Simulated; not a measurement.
# ZnGe2N: a trial structure relaxed, part 2 of 2

Where does this trial cell of ZnGe2N go when cell and atoms are let free?

DFT PBE, scalar-relativistic, plane waves, PAW. The steps go on from the part before.

## 5. Final relaxation

The end of the coarse run is made exact in the group found at a tolerance of 0.06 Å and reduced to its primitive cell.

input.yaml

```yaml
crystal:
  lattice:
    - [2.8816547463, 0.0, 0.0]
    - [0.0, 2.8816547463, 0.0]
    - [0.0, 0.0, 7.2975296123]
  atoms:
    - { symbol: Zn, position: [0.0, 0.0, 0.5] }
    - { symbol: Ge, position: [0.5, 0.5, 0.81946119] }
    - { symbol: Ge, position: [0.5, 0.5, 0.18053881] }
    - { symbol: "N", position: [0.0, 0.0, 0.0] }
basis:
  ecutwfc: 420
kpoints:
  mp_grid: { grid: [16, 16, 6] }
hamiltonian:
  xc: pbe
scf:
  occupations: { method: gaussian, width: 0.1 }
output:
  forces: true
  stress: true
  eigenvalues: true
relax:
  adjacent_minimum: "off"
  f_tol: 0.01
  max_steps: 80
  cell: { stress_tol: 0.05 }
```

Run with:

```bash
$ dft run input.yaml --threads 1 --pin off --max-ram 2560MiB --backend cpu --events-out ev --progress --plain --runs-dir out
```

The program printed:

```text
Warning: RAYON_NUM_THREADS=1 ignored (pool sized by the plan → 1); use --threads N
Engine: dft, aarch64-unknown-linux-gnu
Pseudopotentials: kind: paw
Pseudopotential: Zn, paw, valence charge 12, recommended cutoff 420 eV (normal), Zn.paw
Pseudopotential: Ge, paw, valence charge 14, recommended cutoff 420 eV (normal), Ge.paw
Pseudopotential: N, paw, valence charge 5, recommended cutoff 420 eV (normal), N.paw
Functional definition: PBE
  parameter kappa = 0.804
  parameter beta = 0.06672455060314922
  exchange = pbe_x(kappa = kappa, mu = beta*pi^2/3)
  correlation = pbe_c(beta = beta)
Crystal: 4 atoms, lattice volume = 60.598 Å³
Basis set: ecut = 420 eV, 1181 PW (Γ), exchange–correlation on 40×40×100 points (8 copies of the dense FFT grid, shifted against one another)
Bands: 27, of which v1, the nominal top of the filled ones, is band 23 counted from 1 (22 counted from 0)
Symmetry: 16 space group operations
Space group: P4/mmm (ITA 123), of the structure as read, at distance tolerance 3.9e-5 Å
k-points: 180 of 1536
Non-local potential: Zn, projectors of the file, l = 0: 2, l = 1: 2, l = 2: 3, l = 3: 1
Non-local potential: Ge, projectors of the file, l = 0: 2, l = 1: 2, l = 2: 3, l = 3: 1
Non-local potential: N, projectors of the file, l = 0: 2, l = 1: 2, l = 2: 1
PAW form: soft (Blöchl's): semilocal exchange-correlation on the pseudo side does not see the compensation charge
PAW one-centre angular grid: Zn, 590 points (default); XC on 64 Gauss nodes
PAW one-centre angular grid: Ge, 590 points (default); XC on 64 Gauss nodes
PAW one-centre angular grid: N, 110 points (default); XC on 64 Gauss nodes
Initial density: superposition of atomic densities (neutral atoms: chi_scale 0, normalization atom), corrected by the library's trained network
Initial wavefunctions: pseudopotential atomic-orbital guess
Functional: x = pbe(κ = 0.804, μ = 0.2195149727645171), c = pbe(β = 0.06672455060314922)
SCF iter   1: F=—  HF=-12289.882309 eV  |F-HF|=—  |Δ(HF+E_count)|=         —  Δρ=2.79e-3  dr2=9.93e-3  ethr=1.77e-3  ⟨swp⟩=5.3  Hψ=20058  notcnv=0
preconditioner: auto → Kerker (q_TF=auto, 2.596 Å⁻¹)  [metal: Δε(μ)=0.025 eV  Ē_g=17.567 eV  σ=0.100 eV  W_gap=0.14  n_scr=18 (ndim 8)  ℏωp=32.0 eV  f_vac=0.000  D(μ)=1.31/eV (n_scr^D=4)]
SCF iter   2: F=—  HF=-12289.880938 eV  |F-HF|=—  |Δ(HF+E_count)|=   1.37e-3  Δρ=1.69e-3  dr2=4.99e-3  ethr=2.21e-5  ⟨swp⟩=1.0  Hψ=6315  notcnv=0
SCF iter   3: F=—  HF=-12289.880279 eV  |F-HF|=—  |Δ(HF+E_count)|=   6.60e-4  Δρ=7.05e-4  dr2=3.97e-4  ethr=1.11e-5  ⟨swp⟩=2.6  Hψ=6574  notcnv=0
SCF iter   4: F=—  HF=-12289.880118 eV  |F-HF|=—  |Δ(HF+E_count)|=   1.61e-4  Δρ=3.57e-4  dr2=1.69e-4  ethr=8.81e-7  ⟨swp⟩=2.0  Hψ=6244  notcnv=0
SCF iter   5: F=—  HF=-12289.880101 eV  |F-HF|=—  |Δ(HF+E_count)|=   1.67e-5  Δρ=8.60e-5  dr2=3.84e-6  ethr=3.74e-7  ⟨swp⟩=2.7  Hψ=8362  notcnv=0
SCF iter   6: F=—  HF=-12289.880184 eV  |F-HF|=—  |Δ(HF+E_count)|=   8.34e-5  Δρ=4.08e-5  dr2=1.20e-6  ethr=8.52e-9  ⟨swp⟩=2.0  Hψ=8564  notcnv=0
SCF iter   7: F=—  HF=-12289.880184 eV  |F-HF|=—  |Δ(HF+E_count)|=   2.88e-8  Δρ=1.77e-5  dr2=4.14e-7  ethr=2.67e-9  ⟨swp⟩=2.5  Hψ=8960  notcnv=0
SCF iter   8: F=-12289.880184 eV  HF=-12289.880184 eV  |F-HF|=6.08e-9  |Δ(HF+E_count)|=   2.73e-8  Δρ=3.94e-6  dr2=1.33e-8  ethr=2.22e-10  ⟨swp⟩=3.8  Hψ=19160  notcnv=0
the search or the solves at the SCF's close seem to have found levels that the self-consistency loop had missed (the run counts 1). By its estimate they hold under 1e-12 electrons; where the run keeps them, the occupations were computed again with them
SCF 1 converged in 8 iterations: F = -12289.880184 eV  dr2 = 1.33e-8
relax step   1: F+E_penalty+E_count = -12289.88018422 eV  Δ(F+E_penalty+E_count) = +0.000e0 eV  max|allowed force component| = 4.733e-2 eV/Å  Δτ_max = 0.0000 Å  P = +0.212 GPa  Ω = 60.598 Å³  (8 SCF iters, dr2 threshold 1.00e-7 eV, accepted)
Crystal: 4 atoms, lattice volume = 60.890 Å³
Initial density: handed on by an earlier stage of this run
Initial wavefunctions: those handed on with the density
iter 1 solved again at ethr=1.30e-6 eV; its pass at ethr=3.10e-3 eV (dr2=5.85e-4 eV) is discarded
SCF iter   1: F=—  HF=-12289.880404 eV  |F-HF|=—  |Δ(HF+E_count)|=         —  Δρ=5.88e-4  dr2=6.06e-4  ethr=1.30e-6  ⟨swp⟩=2.0  Hψ=23246  notcnv=0
preconditioner: auto → Kerker (q_TF=auto, 2.594 Å⁻¹)  [metal: Δε(μ)=0.013 eV  Ē_g=17.548 eV  σ=0.100 eV  W_gap=0.07  n_scr=18 (ndim 8)  ℏωp=31.9 eV  f_vac=0.000  D(μ)=1.28/eV (n_scr^D=4)]
SCF iter   2: F=—  HF=-12289.880343 eV  |F-HF|=—  |Δ(HF+E_count)|=   6.13e-5  Δρ=3.38e-4  dr2=2.92e-4  ethr=1.30e-6  ⟨swp⟩=1.0  Hψ=4860  notcnv=0
SCF iter   3: F=—  HF=-12289.880383 eV  |F-HF|=—  |Δ(HF+E_count)|=   4.01e-5  Δρ=1.55e-4  dr2=1.85e-5  ethr=6.49e-7  ⟨swp⟩=2.2  Hψ=6552  notcnv=0
SCF iter   4: F=—  HF=-12289.880374 eV  |F-HF|=—  |Δ(HF+E_count)|=   8.87e-6  Δρ=8.09e-5  dr2=6.03e-6  ethr=4.11e-8  ⟨swp⟩=2.2  Hψ=8894  notcnv=0
iter 5 did not close the SCF: its close was put off for the readings that it lacked (scf_convergence_deferred on its scf_iter line)
SCF iter   5: F=-12289.880373 eV  HF=-12289.880373 eV  |F-HF|=4.25e-7  |Δ(HF+E_count)|=   8.90e-7  Δρ=2.10e-5  dr2=2.80e-7  ethr=1.34e-8  ⟨swp⟩=2.0  Hψ=6681  notcnv=0
SCF iter   6: F=-12289.880373 eV  HF=-12289.880373 eV  |F-HF|=3.14e-8  |Δ(HF+E_count)|=   1.69e-7  Δρ=1.04e-5  dr2=7.36e-8  ethr=6.23e-10  ⟨swp⟩=2.6  Hψ=18217  notcnv=0
SCF 2 converged in 6 iterations: F = -12289.880373 eV  dr2 = 7.36e-8
relax step   2: F+E_penalty+E_count = -12289.88037317 eV  Δ(F+E_penalty+E_count) = -1.889e-4 eV  max|allowed force component| = 3.273e-2 eV/Å  Δτ_max = 0.0053 Å  P = -0.014 GPa  Ω = 60.890 Å³  energy of the carried Pulay correction = -3.225e-4 eV  (6 SCF iters, dr2 threshold 4.00e-7 eV, accepted)
Crystal: 4 atoms, lattice volume = 60.822 Å³
iter 1 solved again at ethr=4.42e-8 eV; its pass at ethr=3.10e-3 eV (dr2=1.99e-5 eV) is discarded
SCF iter   1: F=—  HF=-12289.880465 eV  |F-HF|=—  |Δ(HF+E_count)|=         —  Δρ=1.64e-4  dr2=2.02e-5  ethr=4.42e-8  ⟨swp⟩=2.2  Hψ=20967  notcnv=0
preconditioner: auto → Kerker (q_TF=auto, 2.595 Å⁻¹)  [metal: Δε(μ)=0.014 eV  Ē_g=17.545 eV  σ=0.100 eV  W_gap=0.08  n_scr=18 (ndim 8)  ℏωp=31.9 eV  f_vac=0.000  D(μ)=1.27/eV (n_scr^D=4)]
SCF iter   2: F=—  HF=-12289.880547 eV  |F-HF|=—  |Δ(HF+E_count)|=   8.26e-5  Δρ=8.99e-5  dr2=8.72e-6  ethr=4.42e-8  ⟨swp⟩=1.0  Hψ=4862  notcnv=0
SCF iter   3: F=—  HF=-12289.880546 eV  |F-HF|=—  |Δ(HF+E_count)|=   9.74e-7  Δρ=4.68e-5  dr2=1.21e-6  ethr=1.94e-8  ⟨swp⟩=2.0  Hψ=6364  notcnv=0
SCF iter   4: F=—  HF=-12289.880546 eV  |F-HF|=—  |Δ(HF+E_count)|=   7.05e-7  Δρ=1.61e-5  dr2=1.97e-7  ethr=2.70e-9  ⟨swp⟩=2.3  Hψ=7845  notcnv=0
iter 5 did not close the SCF: its close was put off for the readings that it lacked (scf_convergence_deferred on its scf_iter line)
SCF iter   5: F=-12289.880546 eV  HF=-12289.880546 eV  |F-HF|=2.40e-8  |Δ(HF+E_count)|=   2.29e-8  Δρ=4.21e-6  dr2=1.71e-8  ethr=4.39e-10  ⟨swp⟩=2.8  Hψ=8966  notcnv=0
SCF iter   6: F=-12289.880546 eV  HF=-12289.880546 eV  |F-HF|=3.73e-9  |Δ(HF+E_count)|=   7.69e-9  Δρ=1.93e-6  dr2=4.76e-9  ethr=3.80e-11  ⟨swp⟩=2.1  Hψ=16072  notcnv=0
SCF 3 converged in 6 iterations: F = -12289.880546 eV  dr2 = 4.76e-9
relax step   3: F+E_penalty+E_count = -12289.88054557 eV  Δ(F+E_penalty+E_count) = -1.724e-4 eV  max|allowed force component| = 4.770e-3 eV/Å  Δτ_max = 0.0025 Å  P = -0.004 GPa  Ω = 60.822 Å³  energy of the carried Pulay correction = -2.478e-4 eV  (6 SCF iters, dr2 threshold 6.69e-8 eV, accepted)
Crystal: 4 atoms, lattice volume = 60.787 Å³
iter 1 solved again at ethr=6.51e-9 eV; its pass at ethr=3.10e-3 eV (dr2=2.93e-6 eV) is discarded
SCF iter   1: F=—  HF=-12289.880530 eV  |F-HF|=—  |Δ(HF+E_count)|=         —  Δρ=8.30e-5  dr2=3.03e-6  ethr=6.51e-9  ⟨swp⟩=3.0  Hψ=24476  notcnv=0
preconditioner: auto → Kerker (q_TF=auto, 2.595 Å⁻¹)  [metal: Δε(μ)=0.016 eV  Ē_g=17.546 eV  σ=0.100 eV  W_gap=0.09  n_scr=18 (ndim 8)  ℏωp=31.9 eV  f_vac=0.000  D(μ)=1.26/eV (n_scr^D=4)]
SCF iter   2: F=—  HF=-12289.880616 eV  |F-HF|=—  |Δ(HF+E_count)|=   8.54e-5  Δρ=4.79e-5  dr2=1.06e-6  ethr=6.51e-9  ⟨swp⟩=2.6  Hψ=7101  notcnv=0
SCF iter   3: F=—  HF=-12289.880616 eV  |F-HF|=—  |Δ(HF+E_count)|=   2.14e-8  Δρ=2.27e-5  dr2=2.53e-7  ethr=2.36e-9  ⟨swp⟩=2.4  Hψ=8107  notcnv=0
SCF iter   4: F=—  HF=-12289.880616 eV  |F-HF|=—  |Δ(HF+E_count)|=   1.21e-7  Δρ=6.19e-6  dr2=1.80e-8  ethr=5.62e-10  ⟨swp⟩=2.8  Hψ=9264  notcnv=0
iter 5 did not close the SCF: its close was put off for the readings that it lacked (scf_convergence_deferred on its scf_iter line)
SCF iter   5: F=-12289.880616 eV  HF=-12289.880616 eV  |F-HF|=5.06e-9  |Δ(HF+E_count)|=   4.00e-9  Δρ=2.01e-6  dr2=2.21e-9  ethr=4.00e-11  ⟨swp⟩=2.0  Hψ=8856  notcnv=0
SCF iter   6: F=-12289.880616 eV  HF=-12289.880616 eV  |F-HF|=1.87e-10  |Δ(HF+E_count)|=   2.00e-9  Δρ=8.32e-7  dr2=4.82e-10  ethr=4.90e-12  ⟨swp⟩=2.1  Hψ=16969  notcnv=0
SCF 4 converged in 6 iterations: F = -12289.880616 eV  dr2 = 4.82e-10
relax step   4: F+E_penalty+E_count = -12289.88061551 eV  Δ(F+E_penalty+E_count) = -6.994e-5 eV  max|allowed force component| = 8.368e-4 eV/Å  Δτ_max = 0.0015 Å  P = -0.004 GPa  Ω = 60.787 Å³  energy of the carried Pulay correction = -2.089e-4 eV  (6 SCF iters, dr2 threshold 7.73e-9 eV, accepted)
Crystal: 4 atoms, lattice volume = 60.733 Å³
iter 1 solved again at ethr=2.10e-8 eV; its pass at ethr=3.10e-3 eV (dr2=9.47e-6 eV) is discarded
SCF iter   1: F=—  HF=-12289.880614 eV  |F-HF|=—  |Δ(HF+E_count)|=         —  Δρ=1.35e-4  dr2=1.08e-5  ethr=2.10e-8  ⟨swp⟩=2.6  Hψ=23657  notcnv=0
preconditioner: auto → Kerker (q_TF=auto, 2.595 Å⁻¹)  [metal: Δε(μ)=0.019 eV  Ē_g=17.547 eV  σ=0.100 eV  W_gap=0.11  n_scr=18 (ndim 8)  ℏωp=32.0 eV  f_vac=0.000  D(μ)=1.25/eV (n_scr^D=4)]
SCF iter   2: F=—  HF=-12289.880701 eV  |F-HF|=—  |Δ(HF+E_count)|=   8.64e-5  Δρ=8.08e-5  dr2=4.18e-6  ethr=2.10e-8  ⟨swp⟩=2.3  Hψ=6012  notcnv=0
SCF iter   3: F=—  HF=-12289.880699 eV  |F-HF|=—  |Δ(HF+E_count)|=   1.56e-6  Δρ=4.21e-5  dr2=1.01e-6  ethr=9.29e-9  ⟨swp⟩=2.2  Hψ=7170  notcnv=0
SCF iter   4: F=—  HF=-12289.880699 eV  |F-HF|=—  |Δ(HF+E_count)|=   4.59e-7  Δρ=9.77e-6  dr2=7.44e-8  ethr=2.24e-9  ⟨swp⟩=2.1  Hψ=7013  notcnv=0
SCF iter   5: F=—  HF=-12289.880699 eV  |F-HF|=—  |Δ(HF+E_count)|=   7.54e-9  Δρ=3.23e-6  dr2=9.01e-9  ethr=1.65e-10  ⟨swp⟩=2.2  Hψ=8621  notcnv=0
SCF iter   6: F=-12289.880699 eV  HF=-12289.880699 eV  |F-HF|=1.05e-9  |Δ(HF+E_count)|=   4.59e-9  Δρ=1.32e-6  dr2=1.77e-9  ethr=1.81e-11  ⟨swp⟩=4.0  Hψ=17435  notcnv=0
SCF 5 converged in 6 iterations: F = -12289.880699 eV  dr2 = 1.77e-9
relax step   5: F+E_penalty+E_count = -12289.88069880 eV  Δ(F+E_penalty+E_count) = -8.329e-5 eV  max|allowed force component| = 1.692e-3 eV/Å  Δτ_max = 0.0021 Å  P = +0.004 GPa  Ω = 60.733 Å³  energy of the carried Pulay correction = -1.486e-4 eV  (6 SCF iters, dr2 threshold 8.12e-9 eV, accepted)
Initial wavefunctions: pseudopotential atomic-orbital guess (no wavefunctions were taken with the density)
iter 1 solved again at ethr=2.38e-8 eV; its pass at ethr=3.10e-3 eV (dr2=1.07e-5 eV) is discarded
SCF iter   1: F=—  HF=-12289.880333 eV  |F-HF|=—  |Δ(HF+E_count)|=         —  Δρ=3.74e-4  dr2=1.79e-6  ethr=2.38e-8  ⟨swp⟩=2.5  Hψ=30755  notcnv=0
preconditioner: auto → Kerker (q_TF=auto, 2.595 Å⁻¹)  [metal: Δε(μ)=0.019 eV  Ē_g=17.548 eV  σ=0.100 eV  W_gap=0.11  n_scr=18 (ndim 8)  ℏωp=32.0 eV  f_vac=0.000  D(μ)=1.25/eV (n_scr^D=4)]
SCF iter   2: F=—  HF=-12289.880749 eV  |F-HF|=—  |Δ(HF+E_count)|=   4.17e-4  Δρ=1.90e-4  dr2=4.58e-7  ethr=3.97e-9  ⟨swp⟩=1.1  Hψ=4873  notcnv=0
SCF iter   3: F=—  HF=-12289.880859 eV  |F-HF|=—  |Δ(HF+E_count)|=   1.10e-4  Δρ=3.09e-6  dr2=1.89e-9  ethr=1.02e-9  ⟨swp⟩=1.0  Hψ=4860  notcnv=0
SCF iter   4: F=—  HF=-12289.880859 eV  |F-HF|=—  |Δ(HF+E_count)|=   4.77e-9  Δρ=7.64e-7  dr2=2.82e-10  ethr=4.20e-12  ⟨swp⟩=2.0  Hψ=8930  notcnv=0
SCF iter   5: F=—  HF=-12289.880859 eV  |F-HF|=—  |Δ(HF+E_count)|=  9.28e-11  Δρ=3.23e-7  dr2=5.32e-11  ethr=1.00e-12  ⟨swp⟩=2.0  Hψ=5844  notcnv=0
SCF iter   6: F=-12289.880859 eV  HF=-12289.880859 eV  |F-HF|=5.46e-12  |Δ(HF+E_count)|=  1.09e-11  Δρ=1.34e-7  dr2=1.65e-11  ethr=1.00e-12  ⟨swp⟩=4.0  Hψ=15743  notcnv=0
SCF 6 converged in 6 iterations: F = -12289.880859 eV  dr2 = 1.65e-11
relax step   6: F+E_penalty+E_count = -12289.88085914 eV  Δ(F+E_penalty+E_count) = -1.603e-4 eV  max|allowed force component| = 1.560e-3 eV/Å  Δτ_max = 0.0000 Å  P = +0.007 GPa  Ω = 60.733 Å³  stress off target by 1.60e-2 GPa  SCF on the basis re-selected at this cell (its energy is not comparable with the rows above)  (6 SCF iters)
basis re-selected at this cell: Δ(F+E_penalty+E_count) = -1.603e-4 eV, ΔP = +0.003 GPa vs the last step (what re-selecting the basis moved, of the pressure what is left beyond the Pulay correction that the steps carried, after the strain that the cell walked since its last selection, with what the two solves' SCF thresholds leave and, on support functions, any second-order correction that the steps lacked; it is no measure of the basis error at this ecutwfc). This SCF's stress stands 1.60e-2 GPa from its target on what of the cell is left free (relax.cell.stress_tol is 5.00e-2 GPa) and its largest allowed force component is 1.56e-3 eV/Å (relax.f_tol is 1.00e-2 eV/Å): within both
SCF converged after 6 iterations
Free energy (F): -12289.880859 eV
Harris-Foulkes:  -12289.880859 eV  (|F-HF|=5.46e-12)
Internal energy: -12289.874595 eV  (E = F + TS)
E sigma→0 (E₀):  -12289.877727 eV
Entropy (-TS):   -0.006264 eV (-1.566 meV/atom)
Fermi energy:    10.710114 eV
--- Per-component energies (eV) ---
  E_band       = -178.376662
  E_kinetic    = 475.727426
  E_local      = -6106.281007  (includes V_loc(G=0)·N_el)
  E_nonlocal   = 1488.537711
  E_hartree    = 2620.919275
  E_xc         = -347.203362
  E_vxc        = -255.535681  (∫ρ·V_xc dr)
  E_paw        = -5983.909748  (= ΣΔE_a)
  E_vpaw       = -1022.663846  (= ΣTr[D̂ρ^β])
  E_aug_tail   = 0.000124  (compensation charges beyond the density's cutoff)
  E_ewald      = -4437.665014
  E_smearing   = -0.006264  (= −TS)
  E_closure    = 0.000000  (closes the sum)
  Σ components = -12289.880859   (vs F -12289.880859, Δ=0.00e0)
--- Forces (eV/Å), atoms counted from 1 ---
  atom   1  Zn    -0.00000000     0.00000000     0.00000000
  atom   2  Ge    -0.00000000     0.00000000     0.00156014
  atom   3  Ge    -0.00000000     0.00000000    -0.00156014
  atom   4  N     -0.00000000    -0.00000000     0.00000000
  max |Σ_I F_I| component: 6.94e-18 eV/Å
--- Stress (GPa, compression-positive) ---
        0.015985       0.000000       0.000000
        0.000000       0.015985       0.000000
        0.000000       0.000000      -0.011292
  P = ⅓ Tr σ = 0.0069 GPa (0.069 kbar)
--- Band table (eV; the first three rows and the last of 180) ---
  k-point 0: bands = ["-14.3719", "-14.3713", "-14.3622", "-14.2636", "-14.2636", "-14.2420", "-14.2267", "-14.2218", "-14.2142", "-14.2142", "-5.8828", "-0.0648", "1.4056", "3.2948", "3.3898", "3.8122", "3.8122", "3.9531", "6.5498", "8.2095", "8.7703", "8.7703", "11.9731", "14.3635", "16.9857", "16.9857", "17.6114"]
  k-point 1: bands = ["-14.3718", "-14.3713", "-14.3622", "-14.2636", "-14.2636", "-14.2421", "-14.2267", "-14.2218", "-14.2142", "-14.2142", "-5.8800", "-0.2109", "1.6893", "3.2948", "3.3824", "3.8121", "3.8121", "3.9531", "6.1341", "8.4914", "8.7719", "8.7719", "11.7570", "14.9050", "16.8198", "16.8198", "17.8247"]
  k-point 2: bands = ["-14.3715", "-14.3713", "-14.3622", "-14.2636", "-14.2636", "-14.2424", "-14.2267", "-14.2218", "-14.2142", "-14.2142", "-5.8745", "-0.4260", "2.2588", "3.2948", "3.3500", "3.8118", "3.8118", "3.9531", "5.4175", "8.7750", "8.7750", "8.8896", "11.4281", "16.1792", "16.6129", "16.6129", "18.1323"]
  k-point 179: bands = ["-14.3323", "-14.3114", "-14.3104", "-14.3104", "-14.3100", "-14.2480", "-14.2480", "-14.1862", "-14.1827", "-14.1677", "-2.2709", "3.2409", "3.4584", "3.4584", "3.7854", "4.1281", "4.3176", "4.6508", "4.6508", "7.0477", "8.1103", "8.8885", "8.8885", "11.6321", "12.6402", "12.9079", "12.9079"]
--- Relaxed structure (5 steps of the walk, 5 accepted, 1 SCFs on fresh bases) ---
  F+E_penalty+E_count = -12289.88085914 eV   max|allowed force component| = 1.560e-3 eV/Å   (the final SCF, on the basis selected at the relaxed cell)
  cell:  # Å, volume = 60.7326 Å³
    - [2.8908591199360294, 0.0, 0.0]
    - [0.0, 2.8908591199360294, 0.0]
    - [0.0, 0.0, 7.267215375573742]
  atoms:
    - { symbol: Zn, position: [-1.2113692761715925e-34, -1.5598990140356175e-35, 0.49999999999999994] }
    - { symbol: Ge, position: [0.5, 0.5, 0.8193450747897753] }
    - { symbol: Ge, position: [0.5, 0.5, 0.1806549252102246] }
    - { symbol: N, position: [4.177135435074457e-35, 8.48480635249499e-37, 1.4857112339195986e-20] }
```

Wall time 83 s (1 thread of Arm Neoverse V2, shared host); peak memory 0.52 GiB.

Relaxation path:

```
step  E - E(step 1) (eV/cell)  largest force component (eV/Å)  pressure (GPa)  volume (Å³)
   1                   0.0000                          0.0473            0.21        60.60
   2                  -0.0002                          0.0327           -0.01        60.89
   3                  -0.0004                          0.0048            0.00        60.82
   4                  -0.0004                          0.0008            0.00        60.79
   5                  -0.0005                          0.0017            0.00        60.73
   6                  -0.0007                          0.0016            0.01        60.73
```

Step 1 is the start. Step 6 repeats the geometry before it on a plane-wave basis chosen anew for that cell, so its energy need not be comparable with the rows above.

|  | before | after | change |
| --- | --- | --- | --- |
| a (Å) | 2.882 | 2.891 | +0.3 % |
| b (Å) | 2.882 | 2.891 | +0.3 % |
| c (Å) | 7.298 | 7.267 | -0.4 % |
| volume (Å³/atom) | 15.15 | 15.18 | +0.2 % |
| shortest distance (Å) | 2.426 | 2.429 | +0.1 % |
| space group (0.01 Å) | P4/mmm | P4/mmm | same |

Forces and stress were held to the start's 16 operations: a distortion of lower symmetry was not tested.

## 6. Variant: ecutwfc 700 eV, mp_grid.shift [0.5, 0.5, 0.5], occupations.method methfessel_paxton, occupations.width 0.05

input.yaml

```yaml
crystal:
  lattice:
    - [2.8908591199, 0.0, 0.0]
    - [0.0, 2.8908591199, 0.0]
    - [0.0, 0.0, 7.2672153756]
  atoms:
    - { symbol: Zn, position: [0.0, 0.0, 0.5] }
    - { symbol: Ge, position: [0.5, 0.5, 0.8193450748] }
    - { symbol: Ge, position: [0.5, 0.5, 0.1806549252] }
    - { symbol: "N", position: [0.0, 0.0, 0.0] }
basis:
  ecutwfc: "700 eV"
kpoints:
  mp_grid: { grid: [16, 16, 6], shift: [0.5, 0.5, 0.5] }
hamiltonian:
  xc: pbe
scf:
  occupations: { method: methfessel_paxton, width: 0.05 }
output:
  forces: true
  eigenvalues: true
  stress: true
```

Run with:

```bash
$ dft run input.yaml --threads 1 --pin off --max-ram 2560MiB --backend cpu --events-out ev --progress --plain --runs-dir out
```

The program printed, shortened:

```text
Warning: RAYON_NUM_THREADS=1 ignored (pool sized by the plan → 1); use --threads N
[...]
[... 5 set-up lines as earlier in the session ...]
[...]
Crystal: 4 atoms, lattice volume = 60.733 Å³
[...]
  atom   1  Zn     0.00000000     0.00000000     0.00000000
  atom   2  Ge    -0.00000000     0.00000000     0.03446451
  atom   3  Ge    -0.00000000     0.00000000    -0.03446451
  atom   4  N     -0.00000000    -0.00000000     0.00000000
[...]
--- Stress (GPa, compression-positive) ---
        0.104178       0.000000       0.000000
        0.000000       0.104178       0.000000
        0.000000       0.000000       0.013838
  P = ⅓ Tr σ = 0.0741 GPa (0.741 kbar)
--- Band table (eV; the first three rows and the last of 108) ---
[... band rows left out ...]
[...]
```

Wall time 18 s (1 thread of Arm Neoverse V2, shared host); peak memory 0.55 GiB.

```
    run     ending        energy change  pressure (GPa)  gap (eV)  force (eV/Å)  cycles  time
 step 5  converged                    0             0.0      0.00          0.00       -  83 s
variant  converged  -3.4 meV/atom (σ→0)             0.1      0.00          0.03       7  18 s
```

Changing the cutoff, k-point mesh and smearing moves the energy by -3.4 meV/atom (σ→0 values), and the largest force goes from 0.00 to 0.03 eV/Å. More than one kind of setting changed, and this run alone doesn't tell their shares apart.

## 7. Outcome

The summary covers parts 1 to 2. Changes of volume or cell count from the first structure of part 1.

```
                                                              quantity                                                                      value
                                symmetry at the end (tolerance 0.05 Å)                                               space group P4/mmm (No. 123)
                                                     conventional cell  a = 2.891 Å, b = 2.891 Å, c = 7.267 Å, α = 90.00°, β = 90.00°, γ = 90.00°
                                                                volume                                                              15.18 Å³/atom
energy over the elements (uncorrected; H, N, O, F and Cl as molecules)                                                              +0.78 eV/atom
                                                       gap on the mesh                                                               none (metal)
```

**Reading.** The space group P4/mmm (No. 123) is kept, and the volume per atom shrinks by 2.3 % from the first guess. With a positive formation energy it can't be a ground state. No finished test with a distortion of lower symmetry is shown, so the end may be a saddle point. The final runs have no spin polarisation, so no magnetic state was tried and one may lie lower.
